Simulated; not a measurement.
# NaLiICl: a line through an energy map

How does the energy of NaLiICl (P4/mmm, No. 123; 4 atoms in the cell) vary with amplitude of mode 1 (195i cm⁻¹), at equal normal strain along x, y and z = 2.50 %?

Method: DFT PBEsol, scalar-relativistic, plane waves, PAW.

11 further runs of the same task are left out: 11 set aside as unsound or not needed.

## (1) The structure to begin with

It takes space group P4/mmm (No. 123, tetragonal). The conventional cell has a = 4.030 Å, b = 4.030 Å, c = 6.075 Å, α = 90.00°, β = 90.00°, γ = 90.00°. Na (site symmetry 4/mmm) has 4 Cl at 2.85 Å and 2 I at 3.04 Å as nearest neighbours. Around Li (site symmetry 4/mmm) lie 4 I at 2.85 Å and 2 Cl at 3.04 Å. I (site symmetry 4/mmm) has 4 Li at 2.85 Å and 2 Na at 3.04 Å as nearest neighbours. Cl (site symmetry 4/mmm) is surrounded by 4 Na at 2.85 Å and 2 Li at 3.04 Å.

As a file:

```cif
data_structure
_symmetry_space_group_name_H-M 'P4/mmm'
_symmetry_Int_Tables_number 123
_cell_length_a 4.0305
_cell_length_b 4.0305
_cell_length_c 6.0751
_cell_angle_alpha 90.000
_cell_angle_beta 90.000
_cell_angle_gamma 90.000
_cell_volume 98.69
loop_
_atom_site_label
_atom_site_type_symbol
_atom_site_symmetry_multiplicity
_atom_site_Wyckoff_symbol
_atom_site_fract_x
_atom_site_fract_y
_atom_site_fract_z
_atom_site_occupancy
Na1 Na 1 d 0.50000 0.50000 0.50000 1
Li1 Li 1 a 0.00000 0.00000 0.00000 1
I1 I 1 c 0.50000 0.50000 0.00000 1
Cl1 Cl 1 b 0.00000 0.00000 0.50000 1
```

It goes back to an entry of the Materials Project, which need not be the stable form.

It is the result of an earlier relaxation at this level (volume 24.67 Å³/atom; gap on the mesh: 4.19 eV).

## (2) The scan

The energy is mapped over a normal mode and a strain (zone-centre modes of the cell shown) (x along [1 0 0], y along [0 1 0], z along [0 0 1] of the conventional cell).

- amplitude of mode 1 (195i cm⁻¹), largest displacement in the unstrained cell: 11 values from −0.70 to 0.70 Å
- equal normal strain along x, y and z: 7 values from −2.50 to 2.50 %

Nothing else is relaxed (the pattern is fixed in fractional coordinates). Energies count from the relaxed high-symmetry cell. Points are written as (first, second).

The modes come from a phonon run on the reference cell, made beforehand.

Displacement patterns for an amplitude of 1 (Å):

| atom | x1 | y1 | z1 |
| --- | --- | --- | --- |
| Na1 | 0.000 | 0.000 | 0.016 |
| Li2 | 0.000 | 0.000 | 1.000 |
| I3 | 0.000 | 0.000 | -0.006 |
| Cl4 | 0.000 | 0.000 | -0.185 |

## (3) Grid point (−0.70 Å, 2.50 %)

The input, input.yaml:

```yaml
crystal:
  lattice:
    - [4.1312189952, 0.0, 0.0]
    - [0.0, 4.1312189952, 0.0]
    - [0.0, 0.0, 6.2269773523]
  atoms:
    - { symbol: Na, position: [0.5, 0.5, 0.4981435917] }
    - { symbol: Li, position: [0.0, 0.0, -0.1152244435] }
    - { symbol: I, position: [0.5, 0.5, 0.0006894651] }
    - { symbol: Cl, position: [0.0, 0.0, 0.5212930843] }
basis:
  ecutwfc: 520.0
kpoints:
  mp_grid: { grid: [6, 6, 4] }
hamiltonian:
  xc: pbesol
scf:
  occupations: { method: gaussian, width: 0.05 }
output:
  forces: true
  stress: true
  eigenvalues: true
```

Command:

```sh
dft run input.yaml --threads 1 --pin off --max-ram 2048MiB --backend cpu --events-out ev --progress --plain --runs-dir out
```

The program printed:

```text
Warning: RAYON_NUM_THREADS=1 ignored (pool sized by the plan → 1); use --threads N
Engine: dft, x86_64-unknown-linux-gnu
Pseudopotentials: kind: paw
Pseudopotential: Na, paw, valence charge 9, recommended cutoff 420 eV (normal), Na.paw
Pseudopotential: Li, paw, valence charge 3, recommended cutoff 420 eV (normal), Li.paw
Pseudopotential: I, paw, valence charge 17, recommended cutoff 420 eV (normal), I.paw
Pseudopotential: Cl, paw, valence charge 7, recommended cutoff 420 eV (normal), Cl.paw
Functional definition: PBEsol
  exchange = pbesol_x
  correlation = pbesol_c
Crystal: 4 atoms, lattice volume = 106.276 Å³
Basis set: ecut = 520 eV, 2855 PW (Γ), exchange–correlation on 64×64×96 points (8 copies of the dense FFT grid, shifted against one another)
Bands: 22, of which v1, the nominal top of the filled ones, is band 18 counted from 1 (17 counted from 0)
Symmetry: 8 space group operations
Space group: P4mm (ITA 99), of the structure as read, at distance tolerance 4.7e-5 Å
k-points: 30 of 144 (time reversal used)
Non-local potential: Na, projectors of the file, l = 0: 3, l = 1: 2, l = 2: 1
Non-local potential: Li, projectors of the file, l = 0: 3, l = 1: 2, l = 2: 1
Non-local potential: I, projectors of the file, l = 0: 2, l = 1: 2, l = 2: 2, l = 3: 2
Non-local potential: Cl, projectors of the file, l = 0: 2, l = 1: 2, l = 2: 2
PAW form: soft (Blöchl's): semilocal exchange-correlation on the pseudo side does not see the compensation charge
PAW frozen core: Na, regenerated for the run's functional, and the local potential with it (the file was generated under x = pbe(κ = 0.804, μ = 0.2195149727645171), c = pbe(β = 0.06672455060314922))
PAW frozen core: I, regenerated for the run's functional, and the local potential with it (the file was generated under x = pbe(κ = 0.804, μ = 0.2195149727645171), c = pbe(β = 0.06672455060314922))
PAW frozen core: Cl, regenerated for the run's functional, and the local potential with it (the file was generated under x = pbe(κ = 0.804, μ = 0.2195149727645171), c = pbe(β = 0.06672455060314922))
PAW one-centre angular grid: Na, 110 points (default); XC on 64 Gauss nodes
PAW one-centre angular grid: Li, 110 points (default); XC on 64 Gauss nodes
PAW one-centre angular grid: I, 590 points (default); XC on 64 Gauss nodes
PAW one-centre angular grid: Cl, 110 points (default); XC on 64 Gauss nodes
Initial density: superposition of atomic densities (neutral atoms: chi_scale 0, normalization atom), corrected by the library's trained network
Initial wavefunctions: pseudopotential atomic-orbital guess
Functional: x = pbesol(κ = 0.804, μ = 0.12345679012345678), c = pbesol(β = 0.046)
SCF iter   1: F=—  HF=-10177.905513 eV  |F-HF|=—  |Δ(HF+E_count)|=         —  Δρ=2.72e-3  dr2=8.21e-3  ethr=1.77e-3  ⟨swp⟩=6.9  Hψ=3407  notcnv=0
preconditioner: auto → Resta (q_TF=auto, 2.278 Å⁻¹)  ε∞=2.8  [insulator: Δε(μ)=3.677 eV  Ē_g=10.593 eV  σ=0.050 eV  W_gap=1.00  n_scr=20 (ndim 8)  ℏωp=14.4 eV  f_vac=0.056  D(μ)=0.00/eV (n_scr^D=0)  ε∞_Penn≈2.8]
SCF iter   2: F=—  HF=-10177.901781 eV  |F-HF|=—  |Δ(HF+E_count)|=   3.73e-3  Δρ=1.16e-3  dr2=1.60e-3  ethr=2.28e-5  ⟨swp⟩=2.3  Hψ=1331  notcnv=0
SCF iter   3: F=—  HF=-10177.901563 eV  |F-HF|=—  |Δ(HF+E_count)|=   2.17e-4  Δρ=2.91e-4  dr2=7.47e-5  ethr=4.45e-6  ⟨swp⟩=2.0  Hψ=1170  notcnv=0
SCF iter   4: F=—  HF=-10177.901600 eV  |F-HF|=—  |Δ(HF+E_count)|=   3.61e-5  Δρ=1.05e-4  dr2=1.49e-5  ethr=2.08e-7  ⟨swp⟩=2.0  Hψ=1136  notcnv=0
SCF iter   5: F=—  HF=-10177.901612 eV  |F-HF|=—  |Δ(HF+E_count)|=   1.22e-5  Δρ=1.89e-5  dr2=4.82e-7  ethr=4.13e-8  ⟨swp⟩=2.0  Hψ=870  notcnv=0
SCF iter   6: F=-10177.901613 eV  HF=-10177.901613 eV  |F-HF|=2.76e-8  |Δ(HF+E_count)|=   8.83e-7  Δρ=4.54e-6  dr2=1.90e-8  ethr=2.78e-10  ⟨swp⟩=7.7  Hψ=3123  notcnv=0
SCF 1 converged in 6 iterations: F = -10177.901613 eV  dr2 = 1.90e-8
SCF converged after 6 iterations
Free energy (F): -10177.901613 eV
Harris-Foulkes:  -10177.901613 eV  (|F-HF|=2.76e-8)
Internal energy: -10177.901613 eV  (E = F + TS)
E sigma→0 (E₀):  -10177.901613 eV
Fermi energy:    4.443875 eV
--- Per-component energies (eV) ---
  E_band       = -730.887153
  E_kinetic    = 492.828772
  E_local      = -3843.161174  (includes V_loc(G=0)·N_el)
  E_nonlocal   = 23.388241
  E_hartree    = 1688.125237
  E_xc         = -282.320169
  E_vxc        = -313.456682  (∫ρ·V_xc dr)
  E_paw        = -5652.383274  (= ΣΔE_a)
  E_vpaw       = -466.735471  (= ΣTr[D̂ρ^β])
  E_aug_tail   = -0.000144  (compensation charges beyond the density's cutoff)
  E_ewald      = -2604.924370
  E_core_change = 0.545268  (= ΣΔE_core)
  E_smearing   = -0.000000  (= −TS)
  E_closure    = -0.000000  (closes the sum)
  Σ components = -10177.901613   (vs F -10177.901613, Δ=0.00e0)
--- Forces (eV/Å), atoms counted from 1 ---
  atom   1  Na     0.00000000     0.00000000    -0.04106728
  atom   2  Li     0.00000000     0.00000000     0.22064229
  atom   3  I     -0.00000000     0.00000000    -0.10575349
  atom   4  Cl     0.00000000     0.00000000    -0.07371307
  max |Σ_I F_I| component: 1.08e-4 eV/Å
--- Stress (GPa, compression-positive) ---
       -1.464985       0.000000       0.000000
        0.000000      -1.464985       0.000000
        0.000000       0.000000       0.703382
  P = ⅓ Tr σ = -0.7422 GPa (-7.422 kbar)
--- Band table (eV; the first three rows and the last of 30) ---
  k-point 0: bands = ["-47.5393", "-41.6769", "-40.7029", "-40.6997", "-40.6981", "-40.6981", "-40.6969", "-19.6361", "-19.6116", "-19.6116", "-11.0562", "-8.6899", "-0.2233", "0.9003", "0.9003", "1.8283", "2.3376", "2.3376", "6.2736", "7.6332", "8.6841", "11.0440"]
  k-point 1: bands = ["-47.5393", "-41.6769", "-40.7029", "-40.6997", "-40.6981", "-40.6981", "-40.6969", "-19.6363", "-19.6116", "-19.6116", "-11.0523", "-8.6951", "-0.0294", "0.9300", "0.9300", "1.4145", "2.2843", "2.2843", "6.9176", "7.7861", "8.8639", "10.7511"]
  k-point 2: bands = ["-47.5393", "-41.6769", "-40.7029", "-40.6997", "-40.6981", "-40.6981", "-40.6969", "-19.6364", "-19.6116", "-19.6116", "-11.0485", "-8.7002", "0.3367", "0.8639", "0.9619", "0.9619", "2.2293", "2.2293", "7.5911", "8.2188", "9.1613", "10.0795"]
  k-point 29: bands = ["-47.5390", "-41.6768", "-40.7025", "-40.6998", "-40.6983", "-40.6983", "-40.6956", "-19.6351", "-19.6181", "-19.6181", "-10.8983", "-8.2209", "0.1167", "0.1167", "0.5908", "0.5980", "0.5980", "1.5028", "7.4640", "9.3653", "9.3653", "9.8255"]
```

It took 10 s on 1 thread of Intel Xeon Platinum 8375C at 2.90GHz (Ice Lake), shared host; peak memory 0.43 GiB.

Energy on the map's scale: −86 meV.

## (4) The run at (−0.56 Å, 2.50 %)

The input, input.yaml:

```yaml
crystal:
  lattice:
    - [4.1312189952, 0.0, 0.0]
    - [0.0, 4.1312189952, 0.0]
    - [0.0, 0.0, 6.2269773523]
  atoms:
    - { symbol: Na, position: [0.5, 0.5, 0.4985148733] }
    - { symbol: Li, position: [0.0, 0.0, -0.0921795548] }
    - { symbol: I, position: [0.5, 0.5, 0.0005515721] }
    - { symbol: Cl, position: [0.0, 0.0, 0.5170344674] }
basis:
  ecutwfc: 520.0
kpoints:
  mp_grid: { grid: [6, 6, 4] }
hamiltonian:
  xc: pbesol
scf:
  occupations: { method: gaussian, width: 0.05 }
output:
  forces: true
  stress: true
  eigenvalues: true
```

Command:

```sh
dft run input.yaml --threads 1 --pin off --max-ram 2048MiB --backend cpu --events-out ev --progress --plain --runs-dir out
```

The program printed:

```text
Warning: RAYON_NUM_THREADS=1 ignored (pool sized by the plan → 1); use --threads N
[... 9 set-up lines as earlier in the session ...]
Crystal: 4 atoms, lattice volume = 106.276 Å³
Basis set: ecut = 520 eV, 2855 PW (Γ), exchange–correlation on 64×64×96 points (8 copies of the dense FFT grid, shifted against one another)
Bands: 22, of which v1, the nominal top of the filled ones, is band 18 counted from 1 (17 counted from 0)
[... 2 set-up lines as earlier in the session ...]
k-points: 30 of 144 (time reversal used)
[... 15 set-up lines as earlier in the session ...]
SCF iter   1: F=—  HF=-10177.905314 eV  |F-HF|=—  |Δ(HF+E_count)|=         —  Δρ=2.78e-3  dr2=9.03e-3  ethr=1.77e-3  ⟨swp⟩=7.2  Hψ=3389  notcnv=0
preconditioner: auto → Resta (q_TF=auto, 2.278 Å⁻¹)  ε∞=2.9  [insulator: Δε(μ)=3.798 eV  Ē_g=10.542 eV  σ=0.050 eV  W_gap=1.00  n_scr=20 (ndim 8)  ℏωp=14.4 eV  f_vac=0.046  D(μ)=0.00/eV (n_scr^D=0)  ε∞_Penn≈2.9]
SCF iter   2: F=—  HF=-10177.901434 eV  |F-HF|=—  |Δ(HF+E_count)|=   3.88e-3  Δρ=1.18e-3  dr2=1.71e-3  ethr=2.51e-5  ⟨swp⟩=2.2  Hψ=1314  notcnv=0
SCF iter   3: F=—  HF=-10177.901195 eV  |F-HF|=—  |Δ(HF+E_count)|=   2.40e-4  Δρ=2.97e-4  dr2=7.82e-5  ethr=4.74e-6  ⟨swp⟩=2.0  Hψ=1170  notcnv=0
SCF iter   4: F=—  HF=-10177.901263 eV  |F-HF|=—  |Δ(HF+E_count)|=   6.80e-5  Δρ=9.70e-5  dr2=1.38e-5  ethr=2.17e-7  ⟨swp⟩=2.0  Hψ=1135  notcnv=0
SCF iter   5: F=—  HF=-10177.901271 eV  |F-HF|=—  |Δ(HF+E_count)|=   8.60e-6  Δρ=2.04e-5  dr2=5.08e-7  ethr=3.83e-8  ⟨swp⟩=2.0  Hψ=870  notcnv=0
SCF iter   6: F=-10177.901272 eV  HF=-10177.901272 eV  |F-HF|=2.38e-8  |Δ(HF+E_count)|=   1.02e-6  Δρ=4.75e-6  dr2=2.63e-8  ethr=2.78e-10  ⟨swp⟩=7.7  Hψ=3117  notcnv=0
SCF 1 converged in 6 iterations: F = -10177.901272 eV  dr2 = 2.63e-8
SCF converged after 6 iterations
Free energy (F): -10177.901272 eV
Harris-Foulkes:  -10177.901272 eV  (|F-HF|=2.38e-8)
Internal energy: -10177.901272 eV  (E = F + TS)
E sigma→0 (E₀):  -10177.901272 eV
Fermi energy:    4.409941 eV
--- Per-component energies (eV) ---
  E_band       = -730.707716
  E_kinetic    = 492.341243
  E_local      = -3837.085614  (includes V_loc(G=0)·N_el)
  E_nonlocal   = 23.342512
  E_hartree    = 1685.355386
  E_xc         = -282.160553
  E_vxc        = -313.247055  (∫ρ·V_xc dr)
  E_paw        = -5652.381327  (= ΣΔE_a)
  E_vpaw       = -466.765311  (= ΣTr[D̂ρ^β])
  E_aug_tail   = -0.000143  (compensation charges beyond the density's cutoff)
  E_ewald      = -2607.858045
  E_core_change = 0.545268  (= ΣΔE_core)
  E_smearing   = -0.000000  (= −TS)
  E_closure    = 0.000000  (closes the sum)
  Σ components = -10177.901272   (vs F -10177.901272, Δ=0.00e0)
--- Forces (eV/Å), atoms counted from 1 ---
  atom   1  Na     0.00000000     0.00000000    -0.02960753
  atom   2  Li     0.00000000     0.00000000    -0.13461060
  atom   3  I     -0.00000000     0.00000000    -0.06032034
  atom   4  Cl     0.00000000     0.00000000     0.22459850
  max |Σ_I F_I| component: 6.00e-5 eV/Å
--- Stress (GPa, compression-positive) ---
       -1.510600       0.000000       0.000000
        0.000000      -1.510600       0.000000
        0.000000       0.000000      -0.389161
  P = ⅓ Tr σ = -1.1368 GPa (-11.368 kbar)
--- Band table (eV; the first three rows and the last of 30) ---
  k-point 0: bands = ["-47.4628", "-41.8536", "-40.7749", "-40.7716", "-40.7705", "-40.7673", "-40.7673", "-19.5637", "-19.5330", "-19.5330", "-10.8950", "-8.7674", "-0.1459", "1.0379", "1.0379", "1.8957", "2.2373", "2.2373", "6.3041", "7.6227", "8.6548", "11.1892"]
  k-point 1: bands = ["-47.4628", "-41.8536", "-40.7749", "-40.7716", "-40.7705", "-40.7673", "-40.7673", "-19.5639", "-19.5330", "-19.5330", "-10.8902", "-8.7739", "0.0586", "1.0751", "1.0751", "1.4658", "2.1774", "2.1774", "6.9533", "7.8102", "8.8270", "10.7750"]
  k-point 2: bands = ["-47.4628", "-41.8536", "-40.7749", "-40.7716", "-40.7706", "-40.7673", "-40.7673", "-19.5641", "-19.5330", "-19.5330", "-10.8853", "-8.7804", "0.4911", "0.8448", "1.1164", "1.1164", "2.1137", "2.1137", "7.6383", "8.2901", "9.0994", "10.1103"]
  k-point 29: bands = ["-47.4625", "-41.8535", "-40.7749", "-40.7703", "-40.7702", "-40.7674", "-40.7674", "-19.5628", "-19.5395", "-19.5395", "-10.7339", "-8.2987", "0.2137", "0.2137", "0.5258", "0.5258", "0.7656", "1.4749", "7.5152", "9.4340", "9.4340", "9.9103"]
```

Wall time 10 s (1 thread of Intel Xeon Platinum 8375C at 2.90GHz (Ice Lake), shared host); peak memory 0.44 GiB.

On the map this point reads −85 meV.

## (5) Point (−0.28 Å, 2.50 %)

The input, input.yaml:

```yaml
crystal:
  lattice:
    - [4.1312189952, 0.0, 0.0]
    - [0.0, 4.1312189952, 0.0]
    - [0.0, 0.0, 6.2269773523]
  atoms:
    - { symbol: Na, position: [0.5, 0.5, 0.4992574367] }
    - { symbol: Li, position: [0.0, 0.0, -0.0460897774] }
    - { symbol: I, position: [0.5, 0.5, 0.000275786] }
    - { symbol: Cl, position: [0.0, 0.0, 0.5085172337] }
basis:
  ecutwfc: 520.0
kpoints:
  mp_grid: { grid: [6, 6, 4] }
hamiltonian:
  xc: pbesol
scf:
  occupations: { method: gaussian, width: 0.05 }
output:
  forces: true
  stress: true
  eigenvalues: true
```

Command:

```sh
dft run input.yaml --threads 1 --pin off --max-ram 2048MiB --backend cpu --events-out ev --progress --plain --runs-dir out
```

The program printed:

```text
Warning: RAYON_NUM_THREADS=1 ignored (pool sized by the plan → 1); use --threads N
[... 9 set-up lines as earlier in the session ...]
Crystal: 4 atoms, lattice volume = 106.276 Å³
Basis set: ecut = 520 eV, 2855 PW (Γ), exchange–correlation on 64×64×96 points (8 copies of the dense FFT grid, shifted against one another)
Bands: 22, of which v1, the nominal top of the filled ones, is band 18 counted from 1 (17 counted from 0)
[... 2 set-up lines as earlier in the session ...]
k-points: 30 of 144 (time reversal used)
[... 15 set-up lines as earlier in the session ...]
SCF iter   1: F=—  HF=-10177.826652 eV  |F-HF|=—  |Δ(HF+E_count)|=         —  Δρ=2.78e-3  dr2=9.39e-3  ethr=1.77e-3  ⟨swp⟩=7.4  Hψ=3386  notcnv=0
preconditioner: auto → Resta (q_TF=auto, 2.278 Å⁻¹)  ε∞=2.9  [insulator: Δε(μ)=3.957 eV  Ē_g=10.442 eV  σ=0.050 eV  W_gap=1.00  n_scr=20 (ndim 8)  ℏωp=14.4 eV  f_vac=0.029  D(μ)=0.00/eV (n_scr^D=0)  ε∞_Penn≈2.9]
SCF iter   2: F=—  HF=-10177.822523 eV  |F-HF|=—  |Δ(HF+E_count)|=   4.13e-3  Δρ=1.30e-3  dr2=2.33e-3  ethr=2.61e-5  ⟨swp⟩=2.1  Hψ=1318  notcnv=0
SCF iter   3: F=—  HF=-10177.822159 eV  |F-HF|=—  |Δ(HF+E_count)|=   3.64e-4  Δρ=3.27e-4  dr2=9.49e-5  ethr=6.48e-6  ⟨swp⟩=2.0  Hψ=1164  notcnv=0
SCF iter   4: F=—  HF=-10177.822166 eV  |F-HF|=—  |Δ(HF+E_count)|=   7.87e-6  Δρ=1.25e-4  dr2=1.95e-5  ethr=2.64e-7  ⟨swp⟩=2.0  Hψ=1140  notcnv=0
SCF iter   5: F=—  HF=-10177.822182 eV  |F-HF|=—  |Δ(HF+E_count)|=   1.53e-5  Δρ=2.32e-5  dr2=8.51e-7  ethr=5.41e-8  ⟨swp⟩=2.0  Hψ=860  notcnv=0
SCF iter   6: F=-10177.822183 eV  HF=-10177.822183 eV  |F-HF|=2.28e-8  |Δ(HF+E_count)|=   1.16e-6  Δρ=5.42e-6  dr2=2.79e-8  ethr=2.78e-10  ⟨swp⟩=7.9  Hψ=3350  notcnv=0
SCF 1 converged in 6 iterations: F = -10177.822183 eV  dr2 = 2.79e-8
SCF converged after 6 iterations
Free energy (F): -10177.822183 eV
Harris-Foulkes:  -10177.822183 eV  (|F-HF|=2.28e-8)
Internal energy: -10177.822183 eV  (E = F + TS)
E sigma→0 (E₀):  -10177.822183 eV
Fermi energy:    4.346124 eV
--- Per-component energies (eV) ---
  E_band       = -730.605081
  E_kinetic    = 491.909902
  E_local      = -3830.676811  (includes V_loc(G=0)·N_el)
  E_nonlocal   = 23.325170
  E_hartree    = 1682.349028
  E_xc         = -282.003545
  E_vxc        = -313.040650  (∫ρ·V_xc dr)
  E_paw        = -5652.392903  (= ΣΔE_a)
  E_vpaw       = -466.814650  (= ΣTr[D̂ρ^β])
  E_aug_tail   = -0.000135  (compensation charges beyond the density's cutoff)
  E_ewald      = -2610.878156
  E_core_change = 0.545268  (= ΣΔE_core)
  E_smearing   = -0.000000  (= −TS)
  E_closure    = -0.000000  (closes the sum)
  Σ components = -10177.822183   (vs F -10177.822183, Δ=0.00e0)
--- Forces (eV/Å), atoms counted from 1 ---
  atom   1  Na     0.00000000     0.00000000    -0.01228672
  atom   2  Li     0.00000000     0.00000000    -0.22367677
  atom   3  I     -0.00000000     0.00000000    -0.01042834
  atom   4  Cl     0.00000000     0.00000000     0.24643963
  max |Σ_I F_I| component: 4.78e-5 eV/Å
--- Stress (GPa, compression-positive) ---
       -1.537745       0.000000       0.000000
        0.000000      -1.537745       0.000000
        0.000000       0.000000      -1.114538
  P = ⅓ Tr σ = -1.3967 GPa (-13.967 kbar)
--- Band table (eV; the first three rows and the last of 30) ---
  k-point 0: bands = ["-47.3562", "-42.1265", "-40.8861", "-40.8820", "-40.8709", "-40.8696", "-40.8696", "-19.4630", "-19.4235", "-19.4235", "-10.6728", "-8.8807", "-0.0464", "1.2116", "1.2116", "2.0045", "2.1024", "2.1024", "6.3216", "7.6513", "8.5961", "11.4351"]
  k-point 1: bands = ["-47.3561", "-42.1265", "-40.8861", "-40.8820", "-40.8709", "-40.8696", "-40.8696", "-19.4632", "-19.4235", "-19.4235", "-10.6661", "-8.8895", "0.1658", "1.2651", "1.2651", "1.5587", "2.0272", "2.0272", "6.9815", "7.8958", "8.7547", "10.7293"]
  k-point 2: bands = ["-47.3561", "-42.1265", "-40.8861", "-40.8820", "-40.8710", "-40.8696", "-40.8696", "-19.4634", "-19.4235", "-19.4235", "-10.6594", "-8.8983", "0.6779", "0.8527", "1.3310", "1.3310", "1.9399", "1.9399", "7.7522", "8.3849", "8.9890", "10.0570"]
  k-point 29: bands = ["-47.3559", "-42.1265", "-40.8860", "-40.8806", "-40.8706", "-40.8698", "-40.8698", "-19.4620", "-19.4300", "-19.4300", "-10.5066", "-8.4137", "0.1828", "0.1828", "0.5785", "0.5785", "1.0253", "1.4336", "7.6738", "9.5647", "9.5647", "9.8324"]
```

Run time: 8.3 s. Hardware: 1 thread of Intel Xeon Platinum 8375C at 2.90GHz (Ice Lake), shared host; peak memory 0.44 GiB.

On the map this point reads −6 meV.

(Continued in part 2 of 2.)
